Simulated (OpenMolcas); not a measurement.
# Ho²⁺ among point charges: CASSCF levels and susceptibility, part 2 of 2

How does a field of 4 point charges split the states of Ho²⁺, and what χT follows?

OpenMolcas 26.06; ANO-RCC-VDZP, DKH2, active space 11 electrons in 7 orbitals (4f), orbitals: highest spin of each parity. Surroundings: 4 point charges of -0.5 e arranged as a tetrahedron (Td), 2.68 Å from the ion. Earlier steps stand in the parts before.

## (5) State interaction with spin-orbit coupling

File a.inp:

```
&RASSI
NrOfJobIphs=2 35 73
1 2 3 4 5 6 7 8 9 10 11 12 13 14 15 16 17 18 19 20 21 22 23 24 25 26 27
28 29 30 31 32 33 34 35
1 2 3 4 5 6 7 8 9 10 11 12 13 14 15 16 17 18 19 20 21 22 23 24 25 26 27
28 29 30 31 32 33 34 35 36 37 38 39 40 41 42 43 44 45 46 47 48 49 50 51
52 53 54 55 56 57 58 59 60 61 62 63 64 65 66 67 68 69 70 71 72 73
IphNames
JOB001
JOB002
EJob
SpinOrbit
DIPRint=1.0
SOCoupling=1000.0
Subsets=2
Property=9
'ANGMOM' 1 'ANGMOM' 2 'ANGMOM' 3 'MLTPL  1' 1 'MLTPL  1' 2 'MLTPL  1' 3
'AMFI' 1 'AMFI' 2 'AMFI' 3
SOProperty=3
'ANGMOM' 1 'ANGMOM' 2 'ANGMOM' 3
```

Standard output:

```text
SPIN-FREE ENERGIES:
  (Shifted by EMIN (a.u.) =     -12605.0442065594)

 SF State       Relative EMIN(au)   Rel lowest level(eV)    D:o, cm**(-1)      L_eff

     1             0.0000000000        0.0000000000              0.0000         6.0
     2             0.0000000000        0.0000000000              0.0000         6.0
     3             0.0000084923        0.0002310880              1.8639         6.0
     4             0.0000084923        0.0002310880              1.8639         6.0
     5             0.0000084923        0.0002310880              1.8639         6.0
     6             0.0000644496        0.0017537637             14.1451         6.0
     7             0.0000965587        0.0026274971             21.1922         6.0
     8             0.0000965587        0.0026274971             21.1922         6.0
     9             0.0000965587        0.0026274971             21.1922         6.0
    10             0.0001161233        0.0031598756             25.4861         6.0
    11             0.0001161233        0.0031598756             25.4861         6.0
    12             0.0001161233        0.0031598756             25.4861         6.0
    13             0.0001327215        0.0036115347             29.1290         6.0
    36             0.0751098195        2.0438423085          16484.6999         5.0
    37             0.0751098195        2.0438423085          16484.6999         5.0
    38             0.0751098195        2.0438423085          16484.6999         5.0
    39             0.0751123974        2.0439124586          16485.2657         5.0
    40             0.0751123974        2.0439124586          16485.2657         5.0
    41             0.0751332456        2.0444797647          16489.8414         5.0
    42             0.0751332456        2.0444797647          16489.8414         5.0
    43             0.0751332456        2.0444797647          16489.8414         5.0
    44             0.0751367431        2.0445749371          16490.6090         5.0
    45             0.0751367431        2.0445749371          16490.6090         5.0
    46             0.0751367431        2.0445749371          16490.6090         5.0
    14             0.0766908109        2.0868632780          16831.6875         3.0
    15             0.0766908109        2.0868632780          16831.6875         3.0
    16             0.0766908109        2.0868632780          16831.6875         3.0
    17             0.0767392758        2.0881820746          16842.3243         0.0
    18             0.0767500897        2.0884763344          16844.6976         3.0
    19             0.0767500897        2.0884763344          16844.6976         3.0
    20             0.0767500897        2.0884763344          16844.6976         3.0
    21             0.0768558913        2.0913553443          16867.9184         3.0
    47             0.1000856943        2.7234704865          21966.2709         4.0
    48             0.1000856943        2.7234704865          21966.2709         4.0
    49             0.1000856943        2.7234704865          21966.2709         4.0
    50             0.1001205207        2.7244181590          21973.9144         4.0
    51             0.1001205207        2.7244181590          21973.9144         4.0
    52             0.1001331307        2.7247612949          21976.6819         4.0
    53             0.1001331307        2.7247612949          21976.6819         4.0
    54             0.1001331307        2.7247612949          21976.6819         4.0
Eigenvalues of complex Hamiltonian:
   -----------------------------------
  (Shifted by EMIN (a.u.) =     -12605.0442065594)

 SO State       Relative EMIN(au)   Rel lowest level(eV)    D:o, cm**(-1)     J-value

     1            -0.0306765172        0.0000000000              0.0000         6.0
     2            -0.0306765172        0.0000000000              0.0000         6.0
     3            -0.0306664239        0.0002746520              2.2152         6.8
     4            -0.0306664239        0.0002746519              2.2152         5.7
     5            -0.0306664239        0.0002746519              2.2152         5.4
     6            -0.0306664239        0.0002746519              2.2152         6.1
     7            -0.0306324534        0.0011990370              9.6709         6.0
     8            -0.0306324534        0.0011990370              9.6709         6.0
     9            -0.0305867128        0.0024437011             19.7098         6.4
    10            -0.0305867128        0.0024437012             19.7098         5.6
    11            -0.0305867128        0.0024437011             19.7098         6.4
    12            -0.0305867128        0.0024437012             19.7098         5.6
    13            -0.0305672105        0.0029743870             23.9900         6.3
    14            -0.0305672105        0.0029743870             23.9900         6.3
    15            -0.0305672105        0.0029743871             23.9900         5.7
    16            -0.0305672105        0.0029743871             23.9900         5.7
    17            -0.0055250157        0.6844072214           5520.1165         4.9
    18            -0.0055250157        0.6844072215           5520.1165         5.6
    19            -0.0055250157        0.6844072214           5520.1165         4.3
    20            -0.0055250157        0.6844072215           5520.1165         6.0
    21            -0.0055144591        0.6846944810           5522.4334         5.2
    22            -0.0055144591        0.6846944810           5522.4334         5.2
    23            -0.0054748975        0.6857710074           5531.1162         5.2
    24            -0.0054748975        0.6857710074           5531.1162         5.2
    25            -0.0054594007        0.6861926964           5534.5173         5.0
    26            -0.0054594007        0.6861926964           5534.5173         5.4
    27            -0.0054594007        0.6861926964           5534.5173         5.1
    28            -0.0054594007        0.6861926964           5534.5173         5.4
    29            -0.0054466156        0.6865405984           5537.3234         5.2
    30            -0.0054466156        0.6865405984           5537.3234         5.2
    31             0.0106760284        1.1252600905           9075.8347         4.2
    32             0.0106760284        1.1252600905           9075.8347         4.9
    33             0.0106760284        1.1252600905           9075.8347         4.6
    34             0.0106760284        1.1252600905           9075.8347         3.9
    35             0.0106914943        1.1256809393           9079.2291         4.4
    36             0.0106914943        1.1256809393           9079.2291         4.4
    37             0.0107194061        1.1264404591           9085.3550         4.9
    38             0.0107194061        1.1264404591           9085.3550         4.0
    39             0.0107194061        1.1264404591           9085.3550         4.0
    40             0.0107194061        1.1264404591           9085.3550         4.7
    41             0.0107287407        1.1266944655           9087.4037         4.4
Weights of the five most important spin-orbit-free states for each spin-orbit state.

 SO State  Total energy (au)           Spin-free states, spin, and weights
 -------------------------------------------------------------------------------------------------------
    1        -0.030677       1 1.5  0.2490    2 1.5  0.2490    3 1.5  0.1396    4 1.5  0.1396    5 1.5  0.1396
    2        -0.030677       1 1.5  0.2490    2 1.5  0.2490    3 1.5  0.1396    4 1.5  0.1396    5 1.5  0.1396
    3        -0.030666       5 1.5  0.2194    3 1.5  0.1677    6 1.5  0.1579    2 1.5  0.1511    1 1.5  0.1511
    4        -0.030666       4 1.5  0.2318    6 1.5  0.1579    1 1.5  0.1511    2 1.5  0.1511    3 1.5  0.1220
    5        -0.030666       4 1.5  0.2397    3 1.5  0.1688    6 1.5  0.1579    1 1.5  0.1511    2 1.5  0.1511
    6        -0.030666       5 1.5  0.2282    3 1.5  0.1709    6 1.5  0.1579    2 1.5  0.1511    1 1.5  0.1511
    7        -0.030632       3 1.5  0.1432    4 1.5  0.1432    5 1.5  0.1432    7 1.5  0.1183    8 1.5  0.1183
    8        -0.030632       3 1.5  0.1432    4 1.5  0.1432    5 1.5  0.1432    7 1.5  0.1183    8 1.5  0.1183
    9        -0.030587       7 1.5  0.2424    6 1.5  0.1392   12 1.5  0.1367    9 1.5  0.1316   11 1.5  0.1063
   10        -0.030587       8 1.5  0.2028    9 1.5  0.1877    6 1.5  0.1392   10 1.5  0.1301   11 1.5  0.1222
   11        -0.030587       7 1.5  0.2308    6 1.5  0.1392   12 1.5  0.1389    9 1.5  0.1315    8 1.5  0.1164
   12        -0.030587       8 1.5  0.2144    9 1.5  0.1876    6 1.5  0.1392   10 1.5  0.1297   11 1.5  0.1204
```

These steps: 30 s of run time, 1 thread of Arm Neoverse V2, shared host.

Spin-free states, with their symmetry labels:

```
state  degeneracy  E (cm-1)  free-ion L (%)
   4E           2         0         I (100)
  4T1           3         2         I (100)
  4A1           1        14         I (100)
  4T1           3        21         I (100)
  4T2           3        25         I (100)
  4A2           1        29         I (100)
  2T2           3     16485         H (100)
   2E           2     16485         H (100)
  2T1           3     16490         H (100)
  2T2           3     16491         H (100)
  4T2           3     16832         F (100)
  4A2           1     16842         S (100)
  4T1           3     16845         F (100)
  4A1           1     16868         F (100)
  2T1           3     21966         G (100)
   2E           2     21974         G (100)
  2T2           3     21977         G (100)
  2A2           1     21980         G (100)
  2T2           3     24896         K (100)
  2T1           3     24898         K (100)
  2A1           1     24914         K (100)
  2T1           3     24920         K (100)
   2E           2     24923         K (100)
  2T2           3     24928         K (100)
```

With spin-orbit coupling:

```tsv
E (cm-1)	Degeneracy	Label	2S+1	J	abs mJ (%)	g
0.0	2	Γ7	4	7.50	1/2 (52)	5.99 5.99 5.99
2.2	4	Γ8	4	7.50	3/2 (32)	
9.7	2	Γ6	4	7.50	13/2 (40)	6.79 6.79 6.79
19.7	4	Γ8	4	7.50	7/2 (39)	
24.0	4	Γ8	4	7.50	11/2 (39)	
5520	4	Γ8	4	6.50	1/2 (43)	
5522	2	Γ6	4	6.50	3/2 (57)	1.63 1.63 1.63
5531	2	Γ6	4	6.50	5/2 (57)	0.89 0.89 0.89
5535	4	Γ8	4	6.50	7/2 (37)	
5537	2	Γ7	4	6.50	9/2 (69)	5.53 5.53 5.53
9076	4	Γ8	4	5.50	1/2 (43)	
9079	2	Γ6	4	5.50	3/2 (46)	3.58 3.58 3.58
9085	4	Γ8	4	5.50	9/2 (39)	
9087	2	Γ7	4	5.50	7/2 (73)	3.58 3.58 3.58
11567	2	Γ7	4	4.50	1/2 (58)	2.83 2.83 2.83
11577	4	Γ8	4	4.50	3/2 (43)	
11585	4	Γ8	4	4.50	5/2 (43)	
17461	2	Γ7	4	4.50	1/2 (58)	4.50 4.50 4.50
17464	4	Γ8	4	4.50	3/2 (38)	
17472	4	Γ8	4	4.50	7/2 (46)	
20532	2	Γ7	2	5.50	7/2 (73)	4.03 4.03 4.03
20534	4	Γ8	2	5.50	9/2 (41)	
20540	2	Γ6	2	5.50	3/2 (46)	4.03 4.03 4.03
20541	4	Γ8	2	5.50	1/2 (44)
```

The table of states holds 24 of 42 computed; the rest, higher up, is left out. Principal g values are given for doublets only; a zero marks a field direction without first-order Zeeman splitting.

Powder χT (cm³ K/mol): 9.62 at 2 K, 10.62 at 5 K, 11.04 at 10 K, 11.30 at 20 K, 11.41 at 50 K, 11.43 at 100 K, 11.44 at 150 K, 11.44 at 200 K, 11.45 at 250 K, 11.45 at 300 K.

Stevens parameters of the J = 15/2 multiplet, 24 cm⁻¹ wide (cm⁻¹): B40 = -6.897e-04, B44 = -3.448e-03, B60 = 9.459e-07, B64 = -1.986e-05.

## (6) Summary of results

What follows sums up all 2 parts.

```
                                            quantity                            value
                                              method                           CASSCF
                              spin-free ground state   4E, 2-fold in its orbital part
first state of the same spin within the active space                 4T1 at 1.86 cm⁻¹
                                        lowest level  2-fold Γ7, g = 5.99, 5.99, 5.99
                                          next level                         2.2 cm⁻¹
                                         χT at 300 K                  11.45 cm³ K/mol
                           effective moment at 300 K                          9.57 μB
```

In words: The spin-free ground state (4E) comes to 100 % from free-ion I terms and keeps the highest spin of the shell. The doublets rest on orbitals optimised for another spin in at least one step, which raises them against the optimised states. Not all states of the active space went into the spin-orbit step. High states of lower spin are left out of the spin-orbit mixing, and CASSCF puts spin-flip levels too high. Point charges carry no covalency, so the field is a model and not that of real ligands.
